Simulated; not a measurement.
# Ge: stress in a strained cell, part 2 of 2

Aim: deform Ge (equal xx and yy strain of -3 %) and compute stress, forces and field gradients with LAPW, PAW and all-electron datasets made for the crystal.

DFT PBEsol; a Materials Project cell. «Crystal datasets» are all-electron PAW datasets made for this crystal. The steps go on from the part before.

## Step 5: All-electron PAW on datasets made for the crystal

File input.yaml:

```yaml
crystal:
  lattice:
    - [3.8776582678, 0.0, 0.0]
    - [-1.9388291339, 3.3581505672, 0.0]
    - [0.0, 0.0, 6.59937795]
  atoms:
    - { symbol: Ge, position: [0.6666666667, 0.3333333333, 0.06290125] }
    - { symbol: Ge, position: [0.3333333333, 0.6666666667, 0.56290125] }
    - { symbol: Ge, position: [0.6666666667, 0.3333333333, 0.43709875] }
    - { symbol: Ge, position: [0.3333333333, 0.6666666667, 0.93709875] }
kpoints:
  mp_grid: { grid: [11, 11, 6] }
scf:
  occupations: { method: fermi_dirac, width: 0.05 }
hamiltonian:
  xc: pbesol
  pseudopotentials: { kind: all_electron, datasets: crystal }
output:
  forces: true
  stress: true
  eigenvalues: true
  efg: { contact_densities: true }
```

Run with:

```console
> dft run input.yaml --threads 1 --pin off --max-ram 6144MiB --backend cpu --events-out ev --progress --plain --runs-dir out
```

The log of the run:

```text
hamiltonian.pseudopotentials.datasets: crystal makes datasets for this crystal and solves the spheres of its atoms anew in each pass: cutoff 160.0 eV, the density's 960.0 eV; for an error of 0.50 meV an atom under PBE, 2.0 meV for the cell; an energy difference from a run of another recipe may be off by several times the error for the cell, under r2SCAN by more, where some 0.1 meV an atom stays at smaller errors; Ge in spheres of 1.191 Å, 4 of its electrons in bands, 10 on its site; only band paths and densities of states list, in semicore columns, the levels of the semicore shells that are solved separately: 3d of Ge
band count auto-derived: 14 (N_el = 16.0; filled up to band 8; 12 by the electrons, moments and atoms)
Engine: dft
Pseudopotentials: kind: all_electron
Pseudopotential: Ge, paw, valence charge 14, recommended cutoff 160 eV (normal), Koelling and Harmon's equation, gaussian nucleus
Functional definition: PBEsol
  exchange = pbesol_x
  correlation = pbesol_c
Crystal: 4 atoms, lattice volume = 85.936 Å³
Basis set: ecut = 160 eV, 373 PW (Γ), exchange–correlation on 40×40×72 points (8 copies of the dense FFT grid, shifted against one another)
Bands: 14, of which v1, the nominal top of the filled ones, is band 8 counted from 1 (7 counted from 0)
Symmetry: 24 space group operations
Space group: P63/mmc (ITA 194), of the structure as read, at distance tolerance 4.4e-5 Å
k-points: 64 of 726
Non-local potential: Ge, projectors of the file, l = 0: 1, l = 1: 1
PAW form: soft (Blöchl's): semilocal exchange-correlation on the pseudo side does not see the compensation charge
PAW one-centre angular grid: Ge, 110 points (default); XC on its mesh's 1863 points in the sphere
Initial density: superposition of atomic densities (neutral atoms: chi_scale 0, normalization atom)
Initial wavefunctions: pseudopotential atomic-orbital guess
Functional: x = pbesol(κ = 0.804, μ = 0.12345679012345678), c = pbesol(β = 0.046)
iter 1 solved again at ethr=7.70e-3 eV; its pass at ethr=1.00e-1 eV (dr2=1.23e0 eV) is discarded
SCF iter   1: F=—  HF=-228299.412013 eV  |F-HF|=—  |Δ(HF+E_count)|=         —  Δρ=3.60e-2  dr2=1.03e0  ethr=7.70e-3  ⟨swp⟩=3.2  Hψ=6296  notcnv=0
preconditioner: auto → none  [insulator: Δε(μ)=0.248 eV  Ē_g=9.359 eV  σ=0.050 eV  W_gap=0.82  n_scr=10 (ndim 8)  ℏωp=16.0 eV  f_vac=0.000  D(μ)=0.03/eV (n_scr^D=0)  ε∞_Penn≈3.9]
SCF iter   2: F=—  HF=-228299.222365 eV  |F-HF|=—  |Δ(HF+E_count)|=   1.90e-1  Δρ=1.58e-2  dr2=1.78e-1  ethr=6.45e-3  ⟨swp⟩=2.0  Hψ=1794  notcnv=0
iter 3 solved again at ethr=4.73e-6 eV; its pass at ethr=1.11e-3 eV (dr2=7.57e-4 eV) is discarded
SCF iter   3: F=—  HF=-228299.186718 eV  |F-HF|=—  |Δ(HF+E_count)|=   3.56e-2  Δρ=1.11e-3  dr2=7.92e-4  ethr=4.73e-6  ⟨swp⟩=3.5  Hψ=4351  notcnv=0  defer=9
SCF iter   4: F=—  HF=-228299.186351 eV  |F-HF|=—  |Δ(HF+E_count)|=   3.66e-4  Δρ=3.51e-4  dr2=7.76e-5  ethr=4.73e-6  ⟨swp⟩=2.0  Hψ=1445  notcnv=0  defer=3
SCF iter   5: F=—  HF=-228299.186323 eV  |F-HF|=—  |Δ(HF+E_count)|=   2.82e-5  Δρ=8.83e-5  dr2=8.68e-6  ethr=4.85e-7  ⟨swp⟩=2.2  Hψ=1441  notcnv=0  defer=1
SCF iter   6: F=—  HF=-228299.186321 eV  |F-HF|=—  |Δ(HF+E_count)|=   2.00e-6  Δρ=1.00e-5  dr2=1.38e-7  ethr=5.43e-8  ⟨swp⟩=3.0  Hψ=1797  notcnv=0  defer=1
SCF iter   7: F=-228299.186321 eV  HF=-228299.186321 eV  |F-HF|=2.91e-10  |Δ(HF+E_count)|=   5.59e-8  Δρ=1.04e-6  dr2=7.15e-10  ethr=8.63e-10  ⟨swp⟩=3.0  Hψ=1724  notcnv=0  defer=1
SCF 1 converged in 7 iterations: F = -228299.186313 eV  dr2 = 7.15e-10
  Residual-converged pass: ⟨swp⟩=3.2  Hψ=1705  notcnv=0  max |occ|·‖R‖ = 6.6e-6 eV (tolerance 6.7e-6 eV)  dr2=7.28e-10  dr2_onsite=5.15e-9  max |Δocc| = 1.3e-9
SCF converged after 7 iterations
Free energy (F): -228299.186313 eV
Harris-Foulkes:  -228299.186313 eV  (|F-HF|=2.91e-10)
Internal energy: -228299.185041 eV  (E = F + TS)
E sigma→0 (E₀):  -228299.185677 eV
Entropy (-TS):   -0.001272 eV (-0.318 meV/atom)
Past the cutoff: the bands carry plane waves up to 1.75 times it, of which those up to 1.5 times it add -0.000188 eV an atom, each by itself; the spheres take 0.000165 eV an atom off the energy for waves past 1.75 times it
By the cutoff:   a pressure is off by up to 0.006 GPa (1.2 times the spheres' own share and the shells' term, over an atom's volume, and 0.004 GPa: a bound that held against runs at twice the plane waves)
Past the cutoffs: a stress includes 0.0020 GPa for waves and charges beyond them, in addition to the slope of what the spheres take
In the spheres:  the bands' charges fall short by 1.6e-6 e at most (sound up to 1e-3), those of shells solved beside the bands by 2.8e-7 e (sound up to 5e-4)
Fermi energy:    10.804503 eV
--- Per-component energies (eV) ---
  The terms above E_closure are by the made datasets' own strengths, without shells solved beside the bands.
--- Forces (eV/Å), atoms counted from 1 ---
  atom   1  Ge     0.00000000     0.00000000     0.35750264
  atom   2  Ge    -0.00000000    -0.00000000     0.35750264
  atom   3  Ge     0.00000000     0.00000000    -0.35750264
  atom   4  Ge     0.00000000    -0.00000000    -0.35750264
  max |Σ_I F_I| component: 5.55e-17 eV/Å
--- Stress (GPa, compression-positive) ---
        6.846286       0.000000      -0.000000
       -0.000000       6.846286       0.000000
       -0.000000       0.000000       0.649613
  P = ⅓ Tr σ = 4.7807 GPa (47.807 kbar)
  It holds what live shells' own plane waves past their cutoff add
--- PAW observables at the nuclei: V_zz in 10²¹ V/m², potentials from the cell's mean, atoms counted from 1 ---
  atom   1  Ge V_zz =    +2.928665   η = 0.0000   by run symmetry: allowed
            electrostatic potential = -4320.452727 V   contact ρ = 209914.724024 e/Å³
  atom   2  Ge V_zz =    +2.928665   η = 0.0000   by run symmetry: allowed
            electrostatic potential = -4320.452727 V   contact ρ = 209914.724024 e/Å³
  atom   3  Ge V_zz =    +2.928665   η = 0.0000   by run symmetry: allowed
            electrostatic potential = -4320.452727 V   contact ρ = 209914.724024 e/Å³
  atom   4  Ge V_zz =    +2.928665   η = 0.0000   by run symmetry: allowed
            electrostatic potential = -4320.452727 V   contact ρ = 209914.724024 e/Å³
--- Band table (eV; the first three rows and the last of 64) ---
  k-point 0: bands = ["-2.5822", "-0.5930", "2.8432", "9.2818", "9.2818", "10.4732", "10.8387", "10.8387", "11.0307", "11.0421", "13.1166", "13.1166"]
  k-point 1: bands = ["-2.4991", "-0.8415", "3.2679", "8.9532", "9.3546", "9.3546", "10.6710", "10.6710", "11.1154", "12.3236", "13.2856", "13.2856"]
  k-point 2: bands = ["-2.2533", "-1.3525", "4.3042", "7.2482", "9.5669", "9.5669", "10.2973", "10.2973", "11.3658", "12.2502", "13.6861", "13.6861"]
  k-point 63: bands = ["0.7585", "0.7585", "2.3179", "2.3179", "6.1242", "6.1242", "8.4189", "8.4189", "11.8186", "11.8186", "14.6367", "14.6367"]
```

Wall time 8.9 s (1 thread of Intel Xeon Platinum 8375C at 2.90GHz (Ice Lake), shared host); peak memory 0.56 GiB.

In short: pressure 4.78 GPa; largest force 0.358 eV/Å; Vzz Ge1 2.93 (η = 0.00) (10²¹ V/m²).

## Step 6: Stress and forces compared

Stress (GPa, compression positive):

| method | xx | yy | zz | yz | xz | xy |
| --- | --- | --- | --- | --- | --- | --- |
| LAPW | 6.85 | 6.85 | 0.65 | 0.00 | 0.00 | 0.00 |
| PAW | 6.86 | 6.86 | 0.65 | 0.00 | 0.00 | 0.00 |
| crystal datasets | 6.85 | 6.85 | 0.65 | 0.00 | 0.00 | 0.00 |

Forces (eV/Å):

| atom | LAPW x | LAPW y | LAPW z | PAW x | PAW y | PAW z | crystal datasets x | crystal datasets y | crystal datasets z |
| --- | --- | --- | --- | --- | --- | --- | --- | --- | --- |
| Ge1 | 0.000 | 0.000 | 0.357 | 0.000 | 0.000 | 0.358 | 0.000 | 0.000 | 0.358 |
| Ge2 | 0.000 | 0.000 | 0.357 | 0.000 | 0.000 | 0.358 | 0.000 | 0.000 | 0.358 |
| Ge3 | 0.000 | 0.000 | -0.357 | 0.000 | 0.000 | -0.358 | 0.000 | 0.000 | -0.358 |
| Ge4 | 0.000 | 0.000 | -0.357 | 0.000 | 0.000 | -0.358 | 0.000 | 0.000 | -0.358 |

| method | pressure (GPa) | gap on the k mesh (eV) | largest force (eV/Å) | Vzz Ge1 (10²¹ V/m²) | SCF cycles, all passes |
| --- | --- | --- | --- | --- | --- |
| LAPW | 4.78 | 0.07 | 0.357 | – | 8 |
| PAW | 4.79 | – | 0.358 | 2.95 | 8 |
| crystal datasets | 4.78 | – | 0.358 | 2.93 | 7 |

## Step 7: Summary of results

This closing draws on all 2 parts.

| quantity | value |
| --- | --- |
| pressure | LAPW 4.78, PAW 4.79, crystal datasets 4.78 GPa |
| largest shear or deviatoric stress (LAPW) | 4.13 GPa |

**Reading.** The largest part of the stress beyond the pressure is 4.13 GPa in size, in the zz component; the atoms are carried along and not relaxed. No run of the undeformed cell stands beside it, so the pressure holds what the given cell had before the change. PAW: stress within 0.01 GPa of LAPW, forces within 1 meV/Å. Crystal datasets: stress within 0.01 GPa of LAPW, forces within 1 meV/Å.
